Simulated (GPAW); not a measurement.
NdTl in GPAW: convergence with k mesh

Input of the first run (k mesh 2 × 2 × 2); the others differ in this setting and in those tied to it:

The input run.py:

```python
from ase.dft.bandgap import bandgap
from ase.io import read, write
from ase.units import GPa
from gpaw import GPAW, PW

atoms = read('POSCAR')
atoms.set_initial_magnetic_moments([0.0, 3.0])

calc = GPAW(mode=PW(800),
            xc='LDA',
            kpts={'size': (2, 2, 2), 'gamma': True},
            occupations={'name': 'fermi-dirac', 'width': 0.05},
            nbands=27,
            convergence={'density': 1e-05, 'energy': 1e-05},
            maxiter=100,
            txt='gpaw.txt')
atoms.calc = calc
energy = atoms.get_potential_energy()
forces = atoms.get_forces()
stress = atoms.get_stress()
calc.write('gs.gpw')
write('result.traj', atoms)
print(f'Energy: {energy:.6f} eV')
print('Forces (eV/A):')
print(forces.round(4))
print('Stress (GPa):', (stress / GPa).round(3))
print('Moments:', calc.get_magnetic_moments().round(3))
print('Fermi level:', round(calc.get_fermi_level(), 4), 'eV')
print(f'Gap: {bandgap(calc)[0]:.4f} eV, direct: {bandgap(calc, direct=True)[0]:.4f} eV')
```

The input POSCAR:

```
NdTl
1.0
    3.8480000000      0.0000000000      0.0000000000
    0.0000000000      3.8480000000      0.0000000000
    0.0000000000      0.0000000000      3.8480000000
Tl Nd
1 1
Direct
    0.5000000000      0.5000000000      0.5000000000
    0.0000000000      0.0000000000      0.0000000000
```

Potentials or basis: the program's PAW data sets (release 1.2.1) made for this functional, pw.

Run with:

```console
$ OMP_NUM_THREADS=1 python run.py
```

Hardware: 1 thread of Arm Neoverse V2, on a shared host.

Problem. The values tried are 2 × 2 × 2, 3 × 3 × 3, 4 × 4 × 4, 5 × 5 × 5, 6 × 6 × 6, 8 × 8 × 8, 9 × 9 × 9, loosest first. From which on does the pressure stay within 0.1 GPa of the tightest run that finished?

Solution. From 6 × 6 × 6 on.

| k mesh | energy less the tightest run, at zero smearing (meV/atom) | pressure (GPa) | largest site moment (μB) | SCF cycles | CPU time (s) | peak memory (GiB) |
| --- | --- | --- | --- | --- | --- | --- |
| 2 × 2 × 2 | -184.74 | -2.22 | 3.41 | 19 | 23 | 0.21 |
| 3 × 3 × 3 | -33.16 | -1.53 | 3.30 | 16 | 20 | 0.21 |
| 4 × 4 × 4 | 24.13 | -2.07 | 3.34 | 15 | 38 | 0.22 |
| 5 × 5 × 5 | 4.09 | -2.05 | 3.32 | 15 | 38 | 0.22 |
| 6 × 6 × 6 | 10.48 | -1.91 | 3.33 | 15 | 71 | 0.25 |
| 8 × 8 × 8 | -4.39 | -1.90 | 3.33 | 14 | 120 | 0.3 |
| 9 × 9 × 9 | 0.00 | -1.88 | 3.32 | 15 | 120 | 0.3 |

Against the tightest run, the largest site moment stays within 0.02 μB from 4 × 4 × 4 on. Not settled before the last step: the energy (to 1 meV/atom). Meshes of other sizes hit other points, so gaps and Fermi surfaces needn't settle smoothly. The tightest run that finished is the yardstick and may itself not be fully converged.

Caveat, for the tightest run too: one-centre terms of the f shell are cut off; the magnetic or orbital state may not be the lowest; without U or exact exchange the f levels are misplaced, which can shift volumes. The run has no spin-orbit coupling, so splittings on Nd, Tl are missing.
